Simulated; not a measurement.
# Ru(110) (Fm-3m bulk, slab 6 Å thick) with one adsorbed Na in a 2 × 1 cell: simulated STM, part 3 of 4

Aim: relax Ru(110) (Fm-3m bulk, slab 6 Å thick) with one adsorbed Na in a 2 × 1 cell, then simulate its STM images at several biases, and see how charge moves on adsorption.

DFT LDA, scalar-relativistic, plane waves, PAW. Earlier steps stand in the parts before.

### Step 6. Slab and adsorbate together, for the difference

Contents of input.yaml:

```yaml
crystal:
  lattice:
    - [5.41643794, 0.0, 0.0]
    - [0.0, 3.83, 0.0]
    - [0.0, 0.0, 27.2505476005]
  atoms:
    - { symbol: Ru, position: [0.25, 0.5, 0.3302685925] }
    - { symbol: Ru, position: [0.75, 0.5, 0.3302685925] }
    - { symbol: Ru, position: [0.0, 0.0, 0.3799596846] }
    - { symbol: Ru, position: [0.5, 0.0, 0.3799596846] }
    - { symbol: Ru, position: [0.25, 0.5, 0.4296507767] }
    - { symbol: Ru, position: [0.75, 0.5, 0.4296507767] }
    - { symbol: Ru, position: [0.0, 0.0, 0.4730928659] }
    - { symbol: Ru, position: [0.5, 0.0, 0.4739734898] }
    - { symbol: Ru, position: [0.2541951916, 0.5, 0.5267397636] }
    - { symbol: Ru, position: [0.7458048084, 0.5, 0.5267397636] }
    - { symbol: Ru, position: [0.0, 0.0, 0.564648492] }
    - { symbol: Ru, position: [0.5, 0.0, 0.5671779644] }
    - { symbol: Na, position: [0.0, 0.5, 0.6402369086] }
basis:
  ecutwfc: 420.0
  fft_grid_basis: typed
kpoints:
  mp_grid: { grid: [5, 7, 1] }
hamiltonian:
  xc: lda
  pseudopotentials: { kind: paw }
scf:
  occupations: { method: gaussian, width: 0.1 }
output:
  forces: true
  eigenvalues: true
  write_density: true
  volumetric_format: npy
  bader: true
efield:
  axis: 3
  dipole_correction: true
  ramp_width: 0.04
checkpoint:
  read: start.run
  write: ck
  compress: false
  write_wavefunctions: false
  write_every: 100000
```

Run with:

```
$ dft run input.yaml --threads 4 --pin off --max-ram 8847MiB --backend cpu --events-out ev --progress --plain --runs-dir out
```

Log:

```text
Warning: checkpoint.read: spin treatment differs: saved collinear, current unpolarized; the saved charge density seeds this run and the saved magnetisation is not carried: this deck is unpolarised; the saved density holds an absolute magnetisation of 4.0e-5 μB; saved orbitals and DFT+U occupations are not carried; the saved PAW projector densities are carried summed over spin
Warning: RAYON_NUM_THREADS=4 ignored (pool sized by the plan → 4); use --threads N
Engine: dft, aarch64-unknown-linux-gnu
Pseudopotentials: kind: paw
Pseudopotential: Ru, paw, valence charge 16, recommended cutoff 420 eV (normal), Ru.paw
Pseudopotential: Na, paw, valence charge 9, recommended cutoff 420 eV (normal), Na.paw
Functional definition: SPW92
  exchange = slater_x
  correlation = pw_c
Crystal: 13 atoms, lattice volume = 565.311 Å³
Basis set: ecut = 420 eV, 11033 PW (Γ)
Bands: 121, of which v1, the nominal top of the filled ones, is band 101 counted from 1 (100 counted from 0)
Symmetry: 4 space group operations
Space group: Pmm2 (ITA 25), of the structure as read, at distance tolerance 8.3e-5 Å
k-points: 12 of 35
Non-local potential: Ru, projectors of the file, l = 0: 3, l = 1: 2, l = 2: 2, l = 3: 1
Non-local potential: Na, projectors of the file, l = 0: 3, l = 1: 2, l = 2: 1
PAW form: soft (Blöchl's): semilocal exchange-correlation on the pseudo side does not see the compensation charge
PAW frozen core: Ru, regenerated for the run's functional, and the local potential with it (the file was generated under x = pbe(κ = 0.804, μ = 0.2195149727645171), c = pbe(β = 0.06672455060314922))
PAW frozen core: Na, regenerated for the run's functional, and the local potential with it (the file was generated under x = pbe(κ = 0.804, μ = 0.2195149727645171), c = pbe(β = 0.06672455060314922))
PAW one-centre angular grid: Ru, 590 points (default); XC on 64 Gauss nodes
PAW one-centre angular grid: Na, 110 points (default); XC on 64 Gauss nodes
Initial density: read from a saved state, or passed on in memory by an earlier SCF of this step, an earlier step, the calling program or the single point that the run made first
Initial wavefunctions: pseudopotential atomic-orbital guess
Functional: x = slater, c = lda
iter 1 solved again at ethr=7.95e-7 eV; its pass at ethr=3.10e-3 eV (dr2=1.60e-3 eV) is discarded
SCF iter   1: F=—  HF=-70555.886875 eV  |F-HF|=—  |Δ(HF+E_count)|=         —  Δρ=1.69e-6  dr2=5.17e-8  ethr=7.95e-7  p=0.274 e·Å  D=8.78e-2 V/Å  ΔV_dip=-2.39 eV  dr2_dipole=1.17e-8  V_vac-E_F(+/−)=2.46/4.85 eV  ⟨swp⟩=4.2  Hψ=10402  notcnv=0
efield: sawtooth ramp at fractional position 0.9800 (handed on by an earlier solve), width 0.0400; the density the first Hamiltonian is built on has a dipole p = 0.274 e·Å; the dipole correction subtracts the counter field D = 8.78e-2 V/Å, which shifts the + side's vacuum level by -2.39 eV against the − side's; the planar-averaged density in the ramp window peaks in size at 2.1e-6 e/Å³
eigensolver tolerance schedule: the retry pair's looser diagonalisation over-reported the residual by 30886.04 of it (diagonalisation noise at an unbounded share of the residual, at the tolerance the schedule requests for it); recorded, not acted on — ethr = c·dr2/N_el stays at c = 1.0e-1
preconditioner: auto → LDOS  [metal: Δε(μ)=0.021 eV  Ē_g=5.479 eV  σ=0.100 eV  W_gap=0.12  n_scr=114 (ndim 8)  ℏωp=15.9 eV  f_vac=0.615  D(μ)=18.09/eV (n_scr^D=142)  β→1.0]
SCF iter   2: F=—  HF=-70555.886517 eV  |F-HF|=—  |Δ(HF+E_count)|=   3.58e-4  Δρ=1.88e-6  dr2=2.49e-8  ethr=2.57e-11  p=0.274 e·Å  D=8.78e-2 V/Å  ΔV_dip=-2.39 eV  dr2_dipole=4.94e-10  V_vac-E_F(+/−)=2.46/4.85 eV  ⟨swp⟩=13.8  Hψ=8627  notcnv=0
SCF iter   3: F=-70555.886517 eV  HF=-70555.886517 eV  |F-HF|=1.57e-9  |Δ(HF+E_count)|=   3.38e-9  Δρ=5.81e-7  dr2=3.34e-9  ethr=1.24e-11  p=0.274 e·Å  D=8.78e-2 V/Å  ΔV_dip=-2.39 eV  dr2_dipole=3.35e-12  V_vac-E_F(+/−)=2.46/4.85 eV  ⟨swp⟩=2.0  Hψ=4730  notcnv=0
SCF 1 converged in 3 iterations: F = -70555.886517 eV  dr2 = 3.34e-9
SCF converged after 3 iterations
Free energy (F): -70555.886517 eV
Harris-Foulkes:  -70555.886517 eV  (|F-HF|=1.57e-9)
Internal energy: -70555.796044 eV  (E = F + TS)
E sigma→0 (E₀):  -70555.841280 eV
Entropy (-TS):   -0.090472 eV (-6.959 meV/atom)
Fermi energy:    4.403209 eV
Dipole field:    D = 0.087792 V/Å  (p = 0.274272 e·Å, saw-weighted, corrected)
Work function:   Φ+ = 2.4609 eV   Φ− = 4.8533 eV
Levels:          The Fermi level and band energies are counted from a zero that moves with the ramp; work functions are not
--- Per-component energies (eV) ---
  E_band       = -4460.194471
  E_kinetic    = 6279.987269
  E_local      = -400784.918749  (includes V_loc(G=0)·N_el)
  E_nonlocal   = 4307.724650
  E_hartree    = 195679.059500
  E_xc         = -2298.212969
  E_vxc        = -2897.652448  (∫ρ·V_xc dr)
  E_paw        = -40343.971245  (= ΣΔE_a)
  E_vpaw       = -2742.942421  (= ΣTr[D̂ρ^β])
  E_aug_tail   = -0.002760  (compensation charges beyond the density's cutoff)
  E_efield     = 0.012039  (sawtooth field / dipole correction)
  E_vefield    = 19.507129  (∫n·V_field dr)
  E_ewald      = 166597.525112
  E_core_change = 7.001110  (= ΣΔE_core)
  E_smearing   = -0.090472  (= −TS)
  E_closure    = -0.000000  (closes the sum)
  Σ components = -70555.886517   (vs F -70555.886517, Δ=0.00e0)
--- Forces (eV/Å), atoms counted from 1 ---
  atom   1  Ru    -0.01448948     0.00000000     2.27617329
  atom   2  Ru     0.01448948    -0.00000000     2.27617329
  atom   3  Ru     0.00000000    -0.00000000    -1.26149074
  atom   4  Ru     0.00000000     0.00000000    -1.21556856
  atom   5  Ru     0.02404240    -0.00000000    -1.02358466
  atom   6  Ru    -0.02404240     0.00000000    -1.02358466
  atom   7  Ru     0.00000000     0.00000000    -0.03387217
  atom   8  Ru    -0.00000000     0.00000000     0.00143836
  atom   9  Ru     0.02096039    -0.00000000    -0.00496108
  atom  10  Ru    -0.02096039     0.00000000    -0.00496108
  atom  11  Ru     0.00000000    -0.00000000    -0.02368147
  atom  12  Ru    -0.00000000     0.00000000     0.02409098
  atom  13  Na    -0.00000000     0.00000000     0.01355484
  max |Σ_I F_I| component: 2.74e-4 eV/Å
--- Band table (eV; the first three rows and the last of 12) ---
  k-point 0: bands = ["-68.5281", "-68.3988", "-68.3727", "-68.3720", "-68.3351", "-68.3226", "-68.3026", "-68.2817", "-68.0637", "-67.9905", "-67.8614", "-67.8143", "-47.6279", "-38.9671", "-38.9489", "-38.8307", "-38.8030", "-38.7544", "-38.7322", "-38.6889", "-38.6234", "-38.4888", "-38.4525", "-38.4484", "-38.4374", "-38.4277", "-38.4090", "-38.3424", "-38.3335", "-38.3282", "-38.2861", "-38.2771", "-38.2597", "-38.2199", "-38.1406", "-38.1061", "-38.1014", "-38.0726", "-38.0506", "-38.0016", "-37.9730", "-37.8925", "-37.8782", "-37.8451", "-37.8398", "-37.8184", "-37.8002", "-37.7560", "-37.6231", "-20.1579", "-20.1343", "-20.1106", "-3.0092", "-1.7869", "-1.7044", "-1.5353", "-1.5000", "-1.3568", "-1.1213", "-0.9847", "-0.8083", "-0.5097", "-0.3363", "-0.3046", "-0.0780", "-0.0770", "0.2330", "0.6307", "0.6464", "0.7052", "0.8069", "0.9928", "1.0121", "1.2044", "1.2762", "1.4102", "1.4494", "1.7021", "1.8112", "1.8449", "2.1075", "2.2240", "2.3891", "2.4173", "2.8935", "2.9840", "2.9844", "3.1857", "3.2703", "3.3076", "3.3411", "3.5238", "3.7648", "4.0059", "4.0363", "4.1756", "4.3191", "4.4171", "4.5804", "4.6416", "4.8236", "4.8381", "5.1242", "5.1899", "5.3272", "5.3443", "5.4686", "5.5467", "5.6595", "5.7021", "5.7162", "5.8303", "6.0160", "6.0292", "6.3458", "6.3500", "6.5674", "7.1816", "7.8582", "8.0151", "8.1587"]
  k-point 1: bands = ["-68.5178", "-68.3937", "-68.3726", "-68.3718", "-68.3382", "-68.3288", "-68.3025", "-68.2819", "-68.0672", "-67.9918", "-67.8624", "-67.8142", "-47.6278", "-38.9536", "-38.9269", "-38.8856", "-38.8192", "-38.8143", "-38.7498", "-38.6946", "-38.6348", "-38.5875", "-38.5185", "-38.3955", "-38.3745", "-38.3646", "-38.3483", "-38.3353", "-38.3268", "-38.3215", "-38.2839", "-38.2777", "-38.2525", "-38.2092", "-38.1215", "-38.1008", "-38.1004", "-38.0691", "-38.0461", "-38.0168", "-37.9685", "-37.9028", "-37.8790", "-37.8423", "-37.8394", "-37.8161", "-37.8025", "-37.7669", "-37.6259", "-20.1576", "-20.1372", "-20.1104", "-2.7548", "-1.6197", "-1.5434", "-1.4432", "-1.3685", "-1.2007", "-0.9695", "-0.9003", "-0.7536", "-0.5885", "-0.4806", "-0.4771", "-0.1185", "-0.0558", "0.0407", "0.4327", "0.5890", "0.6717", "0.9286", "1.1156", "1.2947", "1.4886", "1.5275", "1.6122", "1.7727", "1.8169", "1.8226", "2.0724", "2.1470", "2.3353", "2.4137", "2.6770", "2.7293", "2.9545", "3.0111", "3.0408", "3.1597", "3.2667", "3.4150", "3.5839", "3.8879", "3.9081", "3.9686", "4.0759", "4.0784", "4.2620", "4.3920", "4.4368", "4.6915", "4.6941", "4.7079", "4.9401", "5.0275", "5.3672", "5.4251", "5.4478", "5.5928", "5.6021", "5.8291", "5.8529", "6.1344", "6.1575", "6.1708", "6.3605", "6.3960", "7.3518", "7.8932", "7.9681", "8.2145"]
  k-point 2: bands = ["-68.4893", "-68.3832", "-68.3724", "-68.3723", "-68.3576", "-68.3341", "-68.3022", "-68.2821", "-68.0759", "-67.9944", "-67.8646", "-67.8141", "-47.6276", "-38.9921", "-38.9282", "-38.8888", "-38.8860", "-38.8614", "-38.7540", "-38.7465", "-38.6600", "-38.6199", "-38.5669", "-38.4174", "-38.3963", "-38.3634", "-38.3169", "-38.2925", "-38.2800", "-38.2742", "-38.2263", "-38.2113", "-38.2105", "-38.1820", "-38.1701", "-38.1024", "-38.0595", "-38.0490", "-38.0481", "-38.0199", "-37.9607", "-37.9181", "-37.8825", "-37.8396", "-37.8373", "-37.8104", "-37.8083", "-37.7928", "-37.6321", "-20.1570", "-20.1437", "-20.1098", "-2.0780", "-1.4387", "-1.1716", "-1.1654", "-1.0785", "-1.0334", "-0.8827", "-0.8286", "-0.7015", "-0.6286", "-0.4646", "-0.4297", "-0.1112", "0.1595", "0.4908", "0.5687", "0.7112", "0.7811", "0.9734", "1.2805", "1.3114", "1.7034", "1.7215", "1.8325", "2.0083", "2.0481", "2.1561", "2.2488", "2.3279", "2.3290", "2.3647", "2.4885", "2.6557", "2.8042", "2.8629", "2.9605", "2.9967", "3.1055", "3.3799", "3.5176", "3.6661", "3.6922", "3.7006", "3.9756", "4.0026", "4.2736", "4.4133", "4.4156", "4.5950", "4.6328", "4.6332", "4.6870", "4.9301", "5.0187", "5.0775", "5.4122", "5.5873", "5.7527", "5.9367", "5.9625", "5.9951", "6.0311", "6.1748", "6.2216", "6.2948", "6.6331", "7.6686", "7.7754", "7.8517"]
  k-point 11: bands = ["-68.4259", "-68.4043", "-68.3903", "-68.3785", "-68.3409", "-68.3266", "-68.3193", "-68.2960", "-68.0762", "-68.0037", "-67.8483", "-67.8321", "-47.6275", "-38.9638", "-38.8907", "-38.8476", "-38.8171", "-38.7774", "-38.7249", "-38.6910", "-38.6658", "-38.6134", "-38.5524", "-38.5419", "-38.4298", "-38.4138", "-38.3301", "-38.3104", "-38.3000", "-38.2835", "-38.2640", "-38.2300", "-38.2003", "-38.1832", "-38.1770", "-38.1456", "-38.1216", "-38.0148", "-37.9857", "-37.9591", "-37.9194", "-37.9074", "-37.8918", "-37.8581", "-37.8453", "-37.8257", "-37.8050", "-37.8024", "-37.7795", "-20.1565", "-20.1489", "-20.1095", "-0.8785", "-0.7778", "-0.7238", "-0.5554", "-0.4611", "-0.3430", "-0.2040", "0.0524", "0.2379", "0.2867", "0.4977", "0.5069", "0.6504", "0.6920", "0.7113", "0.7515", "0.9826", "1.0976", "1.1480", "1.2457", "1.2726", "1.3374", "1.4178", "1.5399", "1.5754", "1.6374", "1.8198", "1.8411", "1.9232", "1.9460", "2.1819", "2.2535", "2.2889", "2.3906", "2.4818", "2.7533", "2.8342", "2.8561", "2.9704", "3.0187", "3.1038", "3.2426", "3.3319", "3.4043", "3.4386", "3.5004", "3.6202", "3.8178", "3.9439", "4.2072", "4.2233", "4.3419", "4.4339", "4.4679", "4.7388", "4.9490", "5.0282", "5.2751", "5.3264", "5.4845", "5.6443", "5.6922", "6.3399", "6.7147", "6.9806", "7.2483", "7.5442", "7.7496", "7.9899"]
--- Bader charges: 13 sites ---
  site symbol  charge [e]  shift [e]
     0     Ru     -0.0549     0.0000
     1     Ru     -0.0549     0.0000
     2     Ru      0.0112     0.0000
     3     Ru      0.0097     0.0000
     4     Ru      0.0428     0.0000
     5     Ru      0.0428     0.0000
     6     Ru      0.0474     0.0001
     7     Ru      0.0566     0.0001
     8     Ru     -0.0423     0.0000
     9     Ru     -0.0423     0.0000
    10     Ru     -0.4785     0.0001
    11     Ru     -0.2131     0.0001
    12     Na      0.6756     0.0000
  estimated error of the sums over rays = 6.8e-4 e
```

Run time: 45 s. Hardware: 4 threads of Arm Neoverse V1, shared host; peak memory 1.7 GiB.

Read from this run: work function 2.46 eV (top face), 4.85 eV (bottom face); dipole along +c 0.274 e·Å per cell.

[end of part 3 of 4]
